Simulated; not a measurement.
# ZrP3Os: what a guessed cell relaxes into

Aim: relax a trial structure of ZrP3Os and see where it ends.

Computed with an electronic-structure code (DFT PBE, scalar-relativistic, plane waves, PAW, unless a step's input says otherwise).

## (1) Starting point

Symmetry: Pm-3m, No. 221, cubic system. Conventional cell: a = 4.351 Å, b = 4.351 Å, c = 4.351 Å, α = 90.00°, β = 90.00°, γ = 90.00°. Around Zr (site symmetry m-3m) lie 12 P at 3.08 Å. P (site symmetry 4/mmm) has 2 Os at 2.18 Å and 4 Zr at 3.08 Å as nearest neighbours. Around Os (site symmetry m-3m) lie 6 P at 2.18 Å.

Coordinates:

```xyz
5
Lattice="4.3510 0.0000 0.0000 0.0000 4.3510 0.0000 0.0000 0.0000 4.3510" Properties=species:S:1:pos:R:3 pbc="T T T"
Zr    0.0000    0.0000    0.0000
P     0.0000    2.1755    2.1755
P     2.1755    2.1755    0.0000
P     2.1755    0.0000    2.1755
Os    2.1755    2.1755    2.1755
```

A structure generator made this guess: species swapped into a database cell of EuRh3C (Pm-3m, No. 221), with Zr on the Eu sites, P on the Rh sites and Os on the C sites. The dimensions are guesses.

## (2) A first look at the guess

The input, input.yaml:

```yaml
crystal:
  lattice:
    - [4.35096043, 0.0, 0.0]
    - [0.0, 4.35096043, 0.0]
    - [0.0, 0.0, 4.35096043]
  atoms:
    - { symbol: Zr, position: [0.0, 0.0, 0.0] }
    - { symbol: P, position: [0.0, 0.5, 0.5] }
    - { symbol: P, position: [0.5, 0.5, 0.0] }
    - { symbol: P, position: [0.5, 0.0, 0.5] }
    - { symbol: Os, position: [0.5, 0.5, 0.5] }
basis:
  ecutwfc: 420
kpoints:
  mp_grid: { grid: [4, 4, 4] }
hamiltonian:
  xc: pbe
scf:
  occupations: { method: gaussian, width: 0.1 }
  lower_state_search: "off"
output:
  forces: true
  stress: true
  eigenvalues: true
```

Launch:

```bash
> dft run input.yaml --threads 1 --pin off --max-ram 2560MiB --backend cpu --events-out ev --progress --plain --runs-dir out
```

Output (excerpt; [...] marks lines left out):

```text
[...]
SCF converged after 6 iterations
Free energy (F): -17831.553397 eV
[...]
E sigma→0 (E₀):  -17831.537152 eV
Entropy (-TS):   -0.032491 eV (-6.498 meV/atom)
Fermi energy:    14.415770 eV
[...]
--- Forces (eV/Å), atoms counted from 1 ---
  atom   1  Zr    -0.00000000    -0.00000000     0.00000000
  atom   2  P      0.00000000    -0.00000000     0.00000000
  atom   3  P      0.00000000    -0.00000000     0.00000000
  atom   4  P     -0.00000000    -0.00000000     0.00000000
  atom   5  Os     0.00000000     0.00000000     0.00000000
[...]
--- Stress (GPa, compression-positive) ---
       29.507370       0.000000       0.000000
        0.000000      29.507370       0.000000
        0.000000       0.000000      29.507370
  P = ⅓ Tr σ = 29.5074 GPa (295.074 kbar)
--- Band table (eV; the first three rows and the last of 10) ---
  k-point 0: bands = ["-72.1845", "-35.6547", "-31.8997", "-31.8997", "-31.8997", "-13.6297", "-13.6297", "-13.6297", "-0.0433", "3.1015", "3.1015", "9.3530", "9.3530", "9.3530", "10.2081", "10.2081", "10.2081", "12.8447", "12.8447", "13.4197", "13.4197", "13.4197", "14.5044", "15.0298", [...]
[...]
```

Wall time 2.1 s (1 thread of Intel Xeon Platinum 8259CL at 2.50GHz (Skylake/Cascade Lake), shared host); peak memory 0.4 GiB.

From the probe: pressure 29.5 GPa, largest force 0.00 eV/Å, gap on this mesh none (metal). A cheap, loose relaxation comes first.

## (3) Rough relaxation on the coarse mesh

input.yaml: that of step 2 with these lines changed.

```diff
@@ -24 +24,6 @@
   eigenvalues: true
+relax:
+  adjacent_minimum: "off"
+  f_tol: 0.04
+  max_steps: 70
+  cell: { stress_tol: 0.4 }
```

Launch:

```bash
> dft run input.yaml --threads 1 --pin off --max-ram 2560MiB --backend cpu --events-out ev --progress --plain --runs-dir out
```

Output:

```text
Warning: RAYON_NUM_THREADS=1 ignored (pool sized by the plan → 1); use --threads N
Engine: dft, x86_64-unknown-linux-gnu
Pseudopotentials: kind: paw
Pseudopotential: Zr, paw, valence charge 12, recommended cutoff 420 eV (normal), Zr.paw
Pseudopotential: P, paw, valence charge 5, recommended cutoff 420 eV (normal), P.paw
Pseudopotential: Os, paw, valence charge 16, recommended cutoff 420 eV (normal), Os.paw
Functional definition: PBE
  parameter kappa = 0.804
  parameter beta = 0.06672455060314922
  exchange = pbe_x(kappa = kappa, mu = beta*pi^2/3)
  correlation = pbe_c(beta = beta)
Crystal: 5 atoms, lattice volume = 82.367 Å³
Basis set: ecut = 420 eV, 1575 PW (Γ), exchange–correlation on 60×60×60 points (8 copies of the dense FFT grid, shifted against one another)
Bands: 27, of which v1, the nominal top of the filled ones, is band 22 counted from 1 (21 counted from 0)
Symmetry: 48 space group operations
Space group: Pm-3m (ITA 221), of the structure as read, at distance tolerance 4.4e-5 Å
k-points: 10 of 64
Non-local potential: Zr, projectors of the file, l = 0: 3, l = 1: 2, l = 2: 2, l = 3: 2
Non-local potential: P, projectors of the file, l = 0: 2, l = 1: 2, l = 2: 2
Non-local potential: Os, projectors of the file, l = 0: 3, l = 1: 2, l = 2: 2, l = 3: 1
PAW form: soft (Blöchl's): semilocal exchange-correlation on the pseudo side does not see the compensation charge
PAW one-centre angular grid: Zr, 590 points (default); XC on 64 Gauss nodes
PAW one-centre angular grid: P, 110 points (default); XC on 64 Gauss nodes
PAW one-centre angular grid: Os, 590 points (default); XC on 64 Gauss nodes
Initial density: superposition of atomic densities (neutral atoms: chi_scale 0, normalization atom), corrected by the library's trained network
Initial wavefunctions: pseudopotential atomic-orbital guess
Functional: x = pbe(κ = 0.804, μ = 0.2195149727645171), c = pbe(β = 0.06672455060314922)
SCF iter   1: F=—  HF=-17831.600108 eV  |F-HF|=—  |Δ(HF+E_count)|=         —  Δρ=1.55e-2  dr2=3.43e-1  ethr=1.77e-3  ⟨swp⟩=7.8  Hψ=1265  notcnv=0
preconditioner: auto → Resta (q_TF=auto, 2.448 Å⁻¹)  ε∞=10.5  [insulator: Δε(μ)=0.109 eV  Ē_g=6.888 eV  σ=0.100 eV  W_gap=0.55  n_scr=18 (ndim 8)  ℏωp=21.3 eV  f_vac=0.000  D(μ)=6.55/eV (n_scr^D=80)  ε∞_Penn≈10.5]
SCF iter   2: F=—  HF=-17831.561511 eV  |F-HF|=—  |Δ(HF+E_count)|=   3.86e-2  Δρ=6.88e-3  dr2=6.05e-2  ethr=7.98e-4  ⟨swp⟩=1.5  Hψ=360  notcnv=0
preconditioner: auto → Kerker (q_TF=auto, 2.448 Å⁻¹)  [metal: Δε(μ)=0.091 eV  Ē_g=6.908 eV  σ=0.100 eV  W_gap=0.47  n_scr=18 (ndim 8)  ℏωp=21.3 eV  f_vac=0.000  D(μ)=6.39/eV (n_scr^D=80)]
SCF iter   3: F=—  HF=-17831.553417 eV  |F-HF|=—  |Δ(HF+E_count)|=   8.09e-3  Δρ=9.71e-4  dr2=5.08e-4  ethr=1.41e-4  ⟨swp⟩=2.1  Hψ=348  notcnv=0
SCF iter   4: F=—  HF=-17831.553445 eV  |F-HF|=—  |Δ(HF+E_count)|=   2.82e-5  Δρ=1.40e-4  dr2=1.76e-5  ethr=1.18e-6  ⟨swp⟩=2.0  Hψ=405  notcnv=0
SCF iter   5: F=—  HF=-17831.553397 eV  |F-HF|=—  |Δ(HF+E_count)|=   4.79e-5  Δρ=4.87e-5  dr2=1.67e-6  ethr=4.09e-8  ⟨swp⟩=2.0  Hψ=322  notcnv=0
SCF iter   6: F=-17831.553397 eV  HF=-17831.553397 eV  |F-HF|=1.14e-8  |Δ(HF+E_count)|=   5.25e-7  Δρ=8.53e-6  dr2=6.80e-8  ethr=2.33e-10  ⟨swp⟩=5.5  Hψ=1458  notcnv=0
SCF 1 converged in 6 iterations: F = -17831.553397 eV  dr2 = 6.80e-8
relax step   1: F+E_penalty+E_count = -17831.55339742 eV  Δ(F+E_penalty+E_count) = +0.000e0 eV  max|allowed force component| = 5.535e-30 eV/Å  Δτ_max = 0.0000 Å  P = +29.507 GPa  Ω = 82.367 Å³  (6 SCF iters, dr2 threshold 1.00e-7 eV, accepted)
Crystal: 5 atoms, lattice volume = 95.010 Å³
Basis set: ecut = 420 eV, 1863 PW (Γ), exchange–correlation on 60×60×60 points (8 copies of the dense FFT grid, shifted against one another)
Initial density: handed on by an earlier stage of this run
Initial wavefunctions: those handed on with the density
iter 1 solved again at ethr=1.26e-4 eV; its pass at ethr=3.10e-3 eV (dr2=5.43e-2 eV) is discarded
SCF iter   1: F=—  HF=-17832.710018 eV  |F-HF|=—  |Δ(HF+E_count)|=         —  Δρ=6.73e-3  dr2=5.49e-2  ethr=1.26e-4  ⟨swp⟩=2.0  Hψ=1596  notcnv=0
preconditioner: auto → Kerker (q_TF=auto, 2.391 Å⁻¹)  [metal: Δε(μ)=0.046 eV  Ē_g=6.163 eV  σ=0.100 eV  W_gap=0.26  n_scr=26 (ndim 8)  ℏωp=19.8 eV  f_vac=0.000  D(μ)=5.93/eV (n_scr^D=56)]
SCF iter   2: F=—  HF=-17832.703371 eV  |F-HF|=—  |Δ(HF+E_count)|=   6.65e-3  Δρ=3.80e-3  dr2=1.70e-2  ethr=1.26e-4  ⟨swp⟩=1.0  Hψ=270  notcnv=0
SCF iter   3: F=—  HF=-17832.700666 eV  |F-HF|=—  |Δ(HF+E_count)|=   2.71e-3  Δρ=4.71e-4  dr2=2.07e-4  ethr=3.94e-5  ⟨swp⟩=2.1  Hψ=334  notcnv=0
SCF iter   4: F=—  HF=-17832.700870 eV  |F-HF|=—  |Δ(HF+E_count)|=   2.04e-4  Δρ=1.23e-4  dr2=2.88e-5  ethr=4.82e-7  ⟨swp⟩=2.7  Hψ=443  notcnv=0
SCF iter   5: F=—  HF=-17832.700869 eV  |F-HF|=—  |Δ(HF+E_count)|=   1.10e-6  Δρ=3.42e-5  dr2=9.90e-7  ethr=6.70e-8  ⟨swp⟩=2.2  Hψ=335  notcnv=0
SCF iter   6: F=-17832.700869 eV  HF=-17832.700869 eV  |F-HF|=6.22e-9  |Δ(HF+E_count)|=   8.77e-8  Δρ=6.67e-6  dr2=4.92e-8  ethr=1.16e-9  ⟨swp⟩=7.1  Hψ=1185  notcnv=0
SCF 2 converged in 6 iterations: F = -17832.700869 eV  dr2 = 4.92e-8
relax step   2: F+E_penalty+E_count = -17832.70086870 eV  Δ(F+E_penalty+E_count) = -1.147e0 eV  max|allowed force component| = 1.605e-29 eV/Å  Δτ_max = 0.0000 Å  P = +2.727 GPa  Ω = 95.010 Å³  energy of the carried Pulay correction = -2.940e-3 eV  (6 SCF iters, dr2 threshold 5.00e-7 eV, accepted)
Crystal: 5 atoms, lattice volume = 96.518 Å³
iter 1 solved again at ethr=2.65e-6 eV; its pass at ethr=3.10e-3 eV (dr2=1.14e-3 eV) is discarded
SCF iter   1: F=—  HF=-17832.716079 eV  |F-HF|=—  |Δ(HF+E_count)|=         —  Δρ=8.85e-4  dr2=1.19e-3  ethr=2.65e-6  ⟨swp⟩=2.8  Hψ=1547  notcnv=0
preconditioner: auto → Kerker (q_TF=auto, 2.384 Å⁻¹)  [metal: Δε(μ)=0.045 eV  Ē_g=6.064 eV  σ=0.100 eV  W_gap=0.25  n_scr=26 (ndim 8)  ℏωp=19.6 eV  f_vac=0.000  D(μ)=6.18/eV (n_scr^D=80)]
SCF iter   2: F=—  HF=-17832.715972 eV  |F-HF|=—  |Δ(HF+E_count)|=   1.07e-4  Δρ=4.63e-4  dr2=3.03e-4  ethr=2.65e-6  ⟨swp⟩=1.2  Hψ=273  notcnv=0
SCF iter   3: F=—  HF=-17832.716082 eV  |F-HF|=—  |Δ(HF+E_count)|=   1.10e-4  Δρ=5.63e-5  dr2=2.99e-6  ethr=7.04e-7  ⟨swp⟩=1.8  Hψ=305  notcnv=0
iter 4 did not close the SCF: its close was put off for the readings that it lacked (scf_convergence_deferred on its scf_iter line)
SCF iter   4: F=-17832.716082 eV  HF=-17832.716082 eV  |F-HF|=7.14e-8  |Δ(HF+E_count)|=   5.38e-7  Δρ=1.38e-5  dr2=2.28e-7  ethr=6.95e-9  ⟨swp⟩=2.3  Hψ=408  notcnv=0
iter 5 did not close the SCF: its close was put off for the readings that it lacked (scf_convergence_deferred on its scf_iter line)
SCF iter   5: F=-17832.716082 eV  HF=-17832.716082 eV  |F-HF|=3.37e-9  |Δ(HF+E_count)|=   1.25e-8  Δρ=2.83e-6  dr2=8.87e-9  ethr=5.29e-10  ⟨swp⟩=2.7  Hψ=452  notcnv=0
SCF iter   6: F=-17832.716082 eV  HF=-17832.716082 eV  |F-HF|=8.37e-11  |Δ(HF+E_count)|=  1.09e-10  Δρ=6.16e-7  dr2=4.81e-10  ethr=2.06e-11  ⟨swp⟩=3.2  Hψ=1038  notcnv=0
SCF 3 converged in 6 iterations: F = -17832.716082 eV  dr2 = 4.81e-10
relax step   3: F+E_penalty+E_count = -17832.71608225 eV  Δ(F+E_penalty+E_count) = -1.521e-2 eV  max|allowed force component| = 3.300e-30 eV/Å  Δτ_max = 0.0000 Å  P = +0.605 GPa  Ω = 96.518 Å³  energy of the carried Pulay correction = -3.263e-3 eV  (6 SCF iters, dr2 threshold 5.00e-7 eV, accepted)
Crystal: 5 atoms, lattice volume = 96.956 Å³
iter 1 solved again at ethr=2.39e-7 eV; its pass at ethr=3.10e-3 eV (dr2=1.03e-4 eV) is discarded
SCF iter   1: F=—  HF=-17832.716692 eV  |F-HF|=—  |Δ(HF+E_count)|=         —  Δρ=2.61e-4  dr2=1.06e-4  ethr=2.39e-7  ⟨swp⟩=2.8  Hψ=1501  notcnv=0
preconditioner: auto → Kerker (q_TF=auto, 2.383 Å⁻¹)  [metal: Δε(μ)=0.047 eV  Ē_g=6.039 eV  σ=0.100 eV  W_gap=0.26  n_scr=26 (ndim 8)  ℏωp=19.6 eV  f_vac=0.000  D(μ)=6.25/eV (n_scr^D=80)]
SCF iter   2: F=—  HF=-17832.716843 eV  |F-HF|=—  |Δ(HF+E_count)|=   1.51e-4  Δρ=1.35e-4  dr2=2.68e-5  ethr=2.39e-7  ⟨swp⟩=1.1  Hψ=272  notcnv=0
iter 3 did not close the SCF: its close was put off for the readings that it lacked (scf_convergence_deferred on its scf_iter line)
SCF iter   3: F=-17832.716840 eV  HF=-17832.716840 eV  |F-HF|=3.04e-9  |Δ(HF+E_count)|=   3.21e-6  Δρ=1.64e-5  dr2=2.54e-7  ethr=6.24e-8  ⟨swp⟩=1.8  Hψ=296  notcnv=0
iter 4 did not close the SCF: its close was put off for the readings that it lacked (scf_convergence_deferred on its scf_iter line)
SCF iter   4: F=-17832.716840 eV  HF=-17832.716840 eV  |F-HF|=5.13e-9  |Δ(HF+E_count)|=   4.74e-8  Δρ=3.96e-6  dr2=1.85e-8  ethr=5.91e-10  ⟨swp⟩=2.2  Hψ=406  notcnv=0
iter 5 did not close the SCF: its close was put off for the readings that it lacked (scf_convergence_deferred on its scf_iter line)
SCF iter   5: F=-17832.716840 eV  HF=-17832.716840 eV  |F-HF|=1.49e-10  |Δ(HF+E_count)|=   1.01e-9  Δρ=7.71e-7  dr2=5.72e-10  ethr=4.29e-11  ⟨swp⟩=2.6  Hψ=449  notcnv=0
SCF iter   6: F=-17832.716840 eV  HF=-17832.716840 eV  |F-HF|=0.00e0  |Δ(HF+E_count)|=  3.27e-11  Δρ=1.59e-7  dr2=3.05e-11  ethr=1.33e-12  ⟨swp⟩=2.4  Hψ=863  notcnv=0
SCF 4 converged in 6 iterations: F = -17832.716840 eV  dr2 = 3.05e-11
relax step   4: F+E_penalty+E_count = -17832.71684020 eV  Δ(F+E_penalty+E_count) = -7.579e-4 eV  max|allowed force component| = 8.469e-30 eV/Å  Δτ_max = 0.0000 Å  P = +0.020 GPa  Ω = 96.956 Å³  energy of the carried Pulay correction = -3.356e-3 eV  (6 SCF iters, dr2 threshold 5.00e-7 eV, accepted)
Basis set: ecut = 420 eV, 1863 PW (Γ), exchange–correlation on 64×64×64 points (8 copies of the dense FFT grid, shifted against one another)
Initial wavefunctions: pseudopotential atomic-orbital guess (no wavefunctions were taken with the density)
iter 1 solved again at ethr=1.59e-7 eV; its pass at ethr=3.10e-3 eV (dr2=6.85e-5 eV) is discarded
SCF iter   1: F=—  HF=-17832.723245 eV  |F-HF|=—  |Δ(HF+E_count)|=         —  Δρ=5.14e-4  dr2=1.17e-5  ethr=1.59e-7  ⟨swp⟩=3.9  Hψ=2071  notcnv=0
preconditioner: auto → Kerker (q_TF=auto, 2.383 Å⁻¹)  [metal: Δε(μ)=0.047 eV  Ē_g=6.038 eV  σ=0.100 eV  W_gap=0.26  n_scr=26 (ndim 8)  ℏωp=19.6 eV  f_vac=0.000  D(μ)=6.26/eV (n_scr^D=80)]
SCF iter   2: F=—  HF=-17832.723759 eV  |F-HF|=—  |Δ(HF+E_count)|=   5.14e-4  Δρ=2.63e-4  dr2=2.94e-6  ethr=2.71e-8  ⟨swp⟩=1.2  Hψ=295  notcnv=0
SCF iter   3: F=—  HF=-17832.723956 eV  |F-HF|=—  |Δ(HF+E_count)|=   1.97e-4  Δρ=7.45e-6  dr2=1.65e-8  ethr=6.83e-9  ⟨swp⟩=2.1  Hψ=400  notcnv=0
iter 4 did not close the SCF: its close was put off for the readings that it lacked (scf_convergence_deferred on its scf_iter line)
SCF iter   4: F=-17832.723956 eV  HF=-17832.723956 eV  |F-HF|=9.82e-11  |Δ(HF+E_count)|=   3.79e-8  Δρ=8.96e-7  dr2=6.17e-10  ethr=3.84e-11  ⟨swp⟩=2.4  Hψ=494  notcnv=0
iter 5 did not close the SCF: its close was put off for the readings that it lacked (scf_convergence_deferred on its scf_iter line)
SCF iter   5: F=-17832.723956 eV  HF=-17832.723956 eV  |F-HF|=1.09e-11  |Δ(HF+E_count)|=  4.22e-10  Δρ=2.28e-7  dr2=7.32e-11  ethr=1.43e-12  ⟨swp⟩=2.4  Hψ=409  notcnv=0
SCF iter   6: F=-17832.723956 eV  HF=-17832.723956 eV  |F-HF|=3.64e-12  |Δ(HF+E_count)|=  1.46e-11  Δρ=6.70e-8  dr2=6.09e-12  ethr=1.00e-12  ⟨swp⟩=2.9  Hψ=814  notcnv=0
SCF 5 converged in 6 iterations: F = -17832.723956 eV  dr2 = 6.09e-12
relax step   5: F+E_penalty+E_count = -17832.72395630 eV  Δ(F+E_penalty+E_count) = -7.116e-3 eV  max|allowed force component| = 1.814e-30 eV/Å  Δτ_max = 0.0000 Å  P = +0.141 GPa  Ω = 96.956 Å³  stress off target by 1.41e-1 GPa  SCF on the basis re-selected at this cell (its energy is not comparable with the rows above)  (6 SCF iters)
basis re-selected at this cell: Δ(F+E_penalty+E_count) = -7.116e-3 eV, ΔP = +0.121 GPa vs the last step (what re-selecting the basis moved, of the pressure what is left beyond the Pulay correction that the steps carried, after the strain that the cell walked since its last selection, with what the two solves' SCF thresholds leave and, on support functions, any second-order correction that the steps lacked; it is no measure of the basis error at this ecutwfc). The dense FFT grid was sized anew with the basis: this SCF ran on 32×32×32 points, the steps before it on 30×30×30, so part of this shift can come from that change (see relax.cell in the input reference). This SCF's stress stands 1.41e-1 GPa from its target on what of the cell is left free (relax.cell.stress_tol is 4.00e-1 GPa) and its largest allowed force component is 1.81e-30 eV/Å (relax.f_tol is 4.00e-2 eV/Å): within both
SCF converged after 6 iterations
Free energy (F): -17832.723956 eV
Harris-Foulkes:  -17832.723956 eV  (|F-HF|=3.64e-12)
Internal energy: -17832.692654 eV  (E = F + TS)
E sigma→0 (E₀):  -17832.708305 eV
Entropy (-TS):   -0.031302 eV (-6.260 meV/atom)
Fermi energy:    11.637475 eV
--- Per-component energies (eV) ---
  E_band       = -352.921256
  E_kinetic    = 1103.744349
  E_local      = -2730.217740  (includes V_loc(G=0)·N_el)
  E_nonlocal   = 181.378644
  E_hartree    = 1029.758201
  E_xc         = -610.086089
  E_vxc        = -653.689371  (∫ρ·V_xc dr)
  E_paw        = -13674.718783  (= ΣΔE_a)
  E_vpaw       = -313.653554  (= ΣTr[D̂ρ^β])
  E_aug_tail   = -0.000041  (compensation charges beyond the density's cutoff)
  E_ewald      = -3132.551195
  E_smearing   = -0.031302  (= −TS)
  E_closure    = 0.000000  (closes the sum)
  Σ components = -17832.723956   (vs F -17832.723956, Δ=0.00e0)
--- Forces (eV/Å), atoms counted from 1 ---
  atom   1  Zr    -0.00000000     0.00000000     0.00000000
  atom   2  P     -0.00000000     0.00000000    -0.00000000
  atom   3  P     -0.00000000     0.00000000     0.00000000
  atom   4  P      0.00000000     0.00000000     0.00000000
  atom   5  Os     0.00000000     0.00000000     0.00000000
  max |Σ_I F_I| component: 4.17e-30 eV/Å
--- Stress (GPa, compression-positive) ---
        0.140613       0.000000       0.000000
        0.000000       0.140613       0.000000
        0.000000       0.000000       0.140613
  P = ⅓ Tr σ = 0.1406 GPa (1.406 kbar)
--- Band table (eV; the first three rows and the last of 10) ---
  k-point 0: bands = ["-74.7128", "-38.7583", "-34.2801", "-34.2801", "-34.2801", "-16.6872", "-16.6872", "-16.6872", "-1.5863", "1.1474", "1.1474", "7.1986", "7.1986", "7.1986", "8.4003", "8.4003", "8.4003", "10.5133", "10.5133", "10.8957", "10.8957", "10.8957", "11.6192", "12.2130", "12.2130", "12.2130", "12.3430"]
  k-point 1: bands = ["-74.7127", "-38.7582", "-34.2817", "-34.2801", "-34.2801", "-16.6930", "-16.6867", "-16.6867", "-1.2347", "1.1173", "1.2072", "6.0956", "7.1250", "7.1250", "7.9147", "7.9147", "8.4725", "9.2613", "9.7818", "11.2172", "11.2172", "11.5951", "11.6139", "12.0692", "12.3989", "12.3989", "12.7834"]
  k-point 2: bands = ["-74.7127", "-38.7581", "-34.2833", "-34.2801", "-34.2801", "-16.6988", "-16.6862", "-16.6862", "-0.7517", "0.9373", "1.2698", "5.3843", "7.0921", "7.0921", "7.5193", "7.5193", "8.5500", "8.6465", "8.7788", "11.3312", "11.3312", "11.7276", "11.9209", "12.4866", "12.7637", "12.8484", "12.8484"]
  k-point 9: bands = ["-74.7125", "-38.7575", "-34.2833", "-34.2833", "-34.2833", "-16.6957", "-16.6957", "-16.6957", "1.4003", "1.4003", "1.4003", "3.9118", "5.6150", "5.6150", "5.6150", "5.8065", "5.8065", "11.7307", "12.0232", "12.0232", "12.0232", "12.6315", "12.6315", "12.6428", "12.6428", "12.6428", "13.2282"]
--- Relaxed structure (4 steps of the walk, 4 accepted, 1 SCFs on fresh bases) ---
  F+E_penalty+E_count = -17832.72395630 eV   max|allowed force component| = 1.814e-30 eV/Å   (the final SCF, on the basis selected at the relaxed cell)
  cell:  # Å, volume = 96.9560 Å³
    - [4.594005287244766, -3.558958043065579e-33, 1.6691392851356043e-33]
    - [-3.558958043065579e-33, 4.594005287244766, -2.5679065925163143e-34]
    - [1.412348625883973e-33, -2.5679065925163143e-34, 4.594005287244766]
  atoms:
    - { symbol: Zr, position: [-9.645967608002577e-35, 5.36245713579929e-35, -9.221766355662189e-37] }
    - { symbol: P, position: [7.746283738727529e-36, 0.5, 0.5] }
    - { symbol: P, position: [0.5, 0.5, 9.221766355638747e-37] }
    - { symbol: P, position: [0.5, -9.544528178080967e-36, 0.5] }
    - { symbol: Os, position: [0.5, 0.5, 0.5] }
```

Wall time 12 s (1 thread of Intel Xeon Platinum 8259CL at 2.50GHz (Skylake/Cascade Lake), shared host); peak memory 0.44 GiB.

The steps of the relaxation:

```csv
step,E - E(step 1) (eV/cell),largest force component (eV/Å),pressure (GPa),volume (Å³)
1,0.0000,0.0000,29.51,82.37
2,-1.1475,0.0000,2.73,95.01
3,-1.1627,0.0000,0.60,96.52
4,-1.1634,0.0000,0.02,96.96
5,-1.1706,0.0000,0.14,96.96
```

Step 1 is the start. Step 5 repeats the geometry before it on a plane-wave basis chosen anew for that cell, so its energy need not be comparable with the rows above.

|  | before | after | change |
| --- | --- | --- | --- |
| a (Å) | 4.351 | 4.594 | +5.6 % |
| b (Å) | 4.351 | 4.594 | +5.6 % |
| c (Å) | 4.351 | 4.594 | +5.6 % |
| volume (Å³/atom) | 16.47 | 19.39 | +17.7 % |
| shortest distance (Å) | 2.175 | 2.297 | +5.6 % |
| space group (0.01 Å) | Pm-3m | Pm-3m | same |

The run keeps the 48 symmetry operations of the start, so it could not have lowered the symmetry.

[end of part 1 of 2]
